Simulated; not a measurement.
**ScIn3: response to strain**

Aim: deform ScIn3 (equal xy, yz and zx engineering shear strains of +2 %) and compute stress, forces and field gradients with LAPW, PAW and all-electron datasets made for the crystal.

Computed with an electronic-structure code (DFT PBEsol, scalar-relativistic, unless a step's input says otherwise).

## 1. Starting point

Symmetry: Pm-3m, No. 221, cubic system. The conventional cell has a = 4.460 Å, b = 4.460 Å, c = 4.460 Å, α = 90.00°, β = 90.00°, γ = 90.00°. Sc (site symmetry m-3m) has 12 In at 3.15 Å in its first shell of neighbours. In (site symmetry 4/mmm) has 4 Sc at 3.15 Å and 8 In at 3.15 Å in its first shell of neighbours.

As a file:

```
Sc In
1.0
     4.46000    0.00000    0.00000
     0.00000    4.46000    0.00000
     0.00000    0.00000    4.46000
Sc In
1 3
Direct
  0.00000 0.00000 0.00000
  0.00000 0.50000 0.50000
  0.50000 0.00000 0.50000
  0.50000 0.50000 0.00000
```

Atoms are numbered in the order of the input: Sc1, In2, In3, In4.

## 2. After the deformation

Space group Pm-3m before, R-3m after.

## 3. All-electron LAPW

input.yaml reads:

```yaml
crystal:
  lattice:
    - [4.46, 0.0446, 0.0446]
    - [0.0446, 4.46, 0.0446]
    - [0.0446, 0.0446, 4.46]
  atoms:
    - { symbol: Sc, position: [0.0, 0.0, 0.0] }
    - { symbol: In, position: [0.0, 0.5, 0.5] }
    - { symbol: In, position: [0.5, 0.0, 0.5] }
    - { symbol: In, position: [0.5, 0.5, 0.0] }
kpoints:
  mp_grid: { grid: [8, 8, 8] }
  band_path:
    path:
      - [0.0, 0.0, 0.0]
      - [0.5, 0.5, 0.5]
      - [0.5193194925, 0.4806805075, 0.5]
      - [0.5, -0.4806805075, 0.4806805075]
      - [0.5, 0.0, 0.0]
      - [0.0, 0.0, 0.0]
      - [0.4903402537, -0.4903402537, 0.0]
      - [0.5096597463, 0.0, 0.4903402537]
      - [0.5, 0.0, 0.5]
    npoints: 5
scf:
  occupations: { method: fermi_dirac, width: 0.08 }
hamiltonian:
  xc: pbesol
  pseudopotentials: { kind: all_electron, lapw: { basis_error: 0.001 } }
output:
  forces: true
  stress: true
  eigenvalues: true
```

The run is started by

```sh
$ dft run input.yaml --threads 1 --pin off --max-ram 4096MiB --backend cpu --events-out ev --progress --plain --runs-dir out
```

Log, shortened:

```text
LAPW: plane waves up to 7.212 Å⁻¹, error target 1.0e-3 eV per atom; small_component_spin mean_spin; Sc in spheres of 1.561 Å, 11 of its electrons in bands, Dirac shells []; In in spheres of 1.561 Å, 21 of its electrons in bands, Dirac shells []
[...]
Pseudopotentials: kind: all_electron
Pseudopotential: Sc, LAPW, valence charge 11, Koelling and Harmon's equation, gaussian nucleus
Pseudopotential: In, LAPW, valence charge 21, Koelling and Harmon's equation, gaussian nucleus
Functional definition: PBEsol
[...]
Crystal: 4 atoms, lattice volume = 88.690 Å³
Basis set: ecut = 198.18500868959046 eV, 553 PW (Γ), exchange–correlation at level 2
Bands: 45, of which v1, the nominal top of the filled ones, is band 37 counted from 1 (36 counted from 0)
Symmetry: 12 space group operations
Space group: R-3m (ITA 166), of the structure as read, at distance tolerance 4.5e-5 Å
k-points: 65 of 512
[...]
SCF iter   1: F=—  HF=-500693.669601 eV  |F-HF|=—  |Δ(HF+E_count)|=         —  Δρ=1.34e-2  dr2=4.16e-1  ethr=5.62e-4  ⟨swp⟩=2.2  Hψ=18786  notcnv=0
[...]
the basis was enlarged: its passes take 124.2 KiB over the memory plan, 1 of 1 planned eigensolver slots
[...]
SCF iter  10: F=-500693.305833 eV  HF=-500693.305833 eV  |F-HF|=1.34e-8  |Δ(HF+E_count)|=   6.25e-8  Δρ=2.93e-6  dr2=2.08e-8  ethr=4.10e-10  ⟨swp⟩=2.0  Hψ=8521  notcnv=0
[...]
NSCF: frozen V_eff on 41 k-points
SCF converged after 10 iterations
Free energy (F): -500693.305833 eV
[...]
E sigma→0 (E₀):  -500693.287087 eV
Entropy (-TS):   -0.037491 eV (-9.373 meV/atom)
Fermi energy:    15.158924 eV
[...]
--- Forces (eV/Å), atoms counted from 1 ---
  atom   1  Sc    -0.00000000    -0.00000000     0.00000000
  atom   2  In     0.00000000     0.00000000     0.00000000
  atom   3  In    -0.00000000    -0.00000000    -0.00000000
  atom   4  In     0.00000000     0.00000000    -0.00000000
[...]
--- Stress (GPa, compression-positive) ---
       -0.208859      -0.593297      -0.593297
       -0.593297      -0.208859      -0.593297
       -0.593297      -0.593297      -0.208859
  P = ⅓ Tr σ = -0.2089 GPa (-2.089 kbar)
--- Band table (eV; the first three rows and the last of 65) ---
[...]
```

Wall time 71 s (1 thread of Arm Neoverse V2, shared host); peak memory 0.62 GiB.

This run gives: pressure -0.21 GPa; no gap.

## 4. Frozen-core PAW

input.yaml reads:

```yaml
crystal:
  lattice:
    - [4.46, 0.0446, 0.0446]
    - [0.0446, 4.46, 0.0446]
    - [0.0446, 0.0446, 4.46]
  atoms:
    - { symbol: Sc, position: [0.0, 0.0, 0.0] }
    - { symbol: In, position: [0.0, 0.5, 0.5] }
    - { symbol: In, position: [0.5, 0.0, 0.5] }
    - { symbol: In, position: [0.5, 0.5, 0.0] }
kpoints:
  mp_grid: { grid: [8, 8, 8] }
scf:
  occupations: { method: fermi_dirac, width: 0.08 }
hamiltonian:
  xc: pbesol
  pseudopotentials: { kind: paw }
output:
  forces: true
  stress: true
  eigenvalues: true
  efg: { contact_densities: true }
```

The run is started by

```sh
$ dft run input.yaml --threads 1 --pin off --max-ram 4096MiB --backend cpu --events-out ev --progress --plain --runs-dir out
```

Log, shortened:

```text
In: output.efg is read without spin–orbit coupling, which moves field gradients at and beside such atoms by some per cent and up to a factor of two; PAW files take it under magnetization.noncollinear and magnetization.spin_orbit
[...]
Pseudopotentials: kind: paw
Pseudopotential: Sc, paw, valence charge 11, recommended cutoff 420 eV (normal)
Pseudopotential: In, paw, valence charge 13, recommended cutoff 420 eV (normal)
[... 1 set-up line as earlier in the session ...]
[...]
Crystal: 4 atoms, lattice volume = 88.690 Å³
Basis set: ecut = 420 eV, 1761 PW (Γ), exchange–correlation on 60×60×60 points (8 copies of the dense FFT grid, shifted against one another)
Bands: 30, of which v1, the nominal top of the filled ones, is band 25 counted from 1 (24 counted from 0)
[... 2 set-up lines as earlier in the session ...]
k-points: 65 of 512
[...]
--- Stress (GPa, compression-positive) ---
       -0.221351      -0.591996      -0.591996
       -0.591996      -0.221351      -0.591996
       -0.591996      -0.591996      -0.221351
  P = ⅓ Tr σ = -0.2214 GPa (-2.214 kbar)
--- PAW observables at the nuclei: V_zz in 10²¹ V/m², potentials from the cell's mean, atoms counted from 1 ---
  atom   1  Sc V_zz =    +0.747064   η = 0.0000   by run symmetry: allowed
            electrostatic potential = -2373.049657 V   contact ρ = 48423.199642 e/Å³
  atom   2  In V_zz =   +10.109099   η = 0.2378   by run symmetry: allowed
            electrostatic potential = -7941.836765 V   contact ρ = 1131387.341264 e/Å³
  atom   3  In V_zz =   +10.109099   η = 0.2378   by run symmetry: allowed
            electrostatic potential = -7941.836765 V   contact ρ = 1131387.341264 e/Å³
  atom   4  In V_zz =   +10.109099   η = 0.2378   by run symmetry: allowed
            electrostatic potential = -7941.836765 V   contact ρ = 1131387.341264 e/Å³
--- Band table (eV; the first three rows and the last of 65) ---
[...]
```

It took 10 s on 1 thread of Arm Neoverse V2, shared host; peak memory 0.48 GiB.

Result: pressure -0.22 GPa; no gap; Vzz Sc1 0.75 (η = 0.00), In2 10.11 (η = 0.24) (10²¹ V/m²).

## 5. Datasets made for this crystal

Changes to input.yaml since step 4:

```diff
@@ -16,3 +16,3 @@
   xc: pbesol
-  pseudopotentials: { kind: paw }
+  pseudopotentials: { kind: all_electron, datasets: crystal }
 output:
```

The run is started by

```sh
$ dft run input.yaml --threads 1 --pin off --max-ram 4096MiB --backend cpu --events-out ev --progress --plain --runs-dir out
```

Log, shortened:

```text
[...]
In: output.efg is read without spin–orbit coupling, which moves field gradients at and beside such atoms by some per cent and up to a factor of two; PAW files take it under magnetization.noncollinear and magnetization.spin_orbit
[...]
[... 1 set-up line as earlier in the session ...]
Pseudopotential: Sc, paw, valence charge 11, recommended cutoff 260 eV (normal), Koelling and Harmon's equation, gaussian nucleus
Pseudopotential: In, paw, valence charge 13, recommended cutoff 260 eV (normal), Koelling and Harmon's equation, gaussian nucleus
[... 1 set-up line as earlier in the session ...]
[...]
Crystal: 4 atoms, lattice volume = 88.690 Å³
Basis set: ecut = 260 eV, 841 PW (Γ), exchange–correlation on 48×48×48 points (8 copies of the dense FFT grid, shifted against one another)
Bands: 30, of which v1, the nominal top of the filled ones, is band 25 counted from 1 (24 counted from 0)
[...]
--- Stress (GPa, compression-positive) ---
       -0.209778      -0.593420      -0.593420
       -0.593420      -0.209778      -0.593420
       -0.593420      -0.593420      -0.209778
  P = ⅓ Tr σ = -0.2098 GPa (-2.098 kbar)
--- PAW observables at the nuclei: V_zz in 10²¹ V/m², potentials from the cell's mean, atoms counted from 1 ---
  atom   1  Sc V_zz =    +0.775274   η = 0.0000   by run symmetry: allowed
            electrostatic potential = -2371.708530 V   contact ρ = 48468.566141 e/Å³
  atom   2  In V_zz =   +10.169818   η = 0.2360   by run symmetry: allowed
            electrostatic potential = -7939.916425 V   contact ρ = 1131317.412815 e/Å³
  atom   3  In V_zz =   +10.169818   η = 0.2360   by run symmetry: allowed
            electrostatic potential = -7939.916425 V   contact ρ = 1131317.412824 e/Å³
  atom   4  In V_zz =   +10.169818   η = 0.2360   by run symmetry: allowed
            electrostatic potential = -7939.916425 V   contact ρ = 1131317.412820 e/Å³
--- Band table (eV; the first three rows and the last of 65) ---
[... band rows left out ...]
[...]
```

It took 27 s on 1 thread of Arm Neoverse V2, shared host; peak memory 0.67 GiB.

In short: pressure -0.21 GPa; no gap; Vzz Sc1 0.78 (η = 0.00), In2 10.17 (η = 0.24) (10²¹ V/m²).

## 6. Stress and forces compared

Stress (GPa, compression positive):

| method | xx | yy | zz | yz | xz | xy |
| --- | --- | --- | --- | --- | --- | --- |
| LAPW | -0.21 | -0.21 | -0.21 | -0.59 | -0.59 | -0.59 |
| PAW | -0.22 | -0.22 | -0.22 | -0.59 | -0.59 | -0.59 |
| crystal datasets | -0.21 | -0.21 | -0.21 | -0.59 | -0.59 | -0.59 |

```
          method  pressure (GPa)  Vzz Sc1 (10²¹ V/m²)  Vzz In2 (10²¹ V/m²)  SCF cycles, by the record's count
            LAPW           -0.21                    –                    –                                 10
             PAW           -0.22                 0.75                10.11                                  7
crystal datasets           -0.21                 0.78                10.17                                 11
```

## 7. Summary of results

| quantity | value |
| --- | --- |
| pressure | LAPW -0.21, PAW -0.22, crystal datasets -0.21 GPa |
| largest shear or deviatoric stress (LAPW) | 0.59 GPa |

What this shows: The largest part of the stress beyond the pressure is 0.59 GPa in size; the atoms are carried along and not relaxed. No run of the undeformed cell stands beside it, so pressure and stress hold what the given cell had before the change, as far as its symmetry allows. PAW: stress within 0.02 GPa of LAPW. Crystal datasets: stress within 0.01 GPa of LAPW.
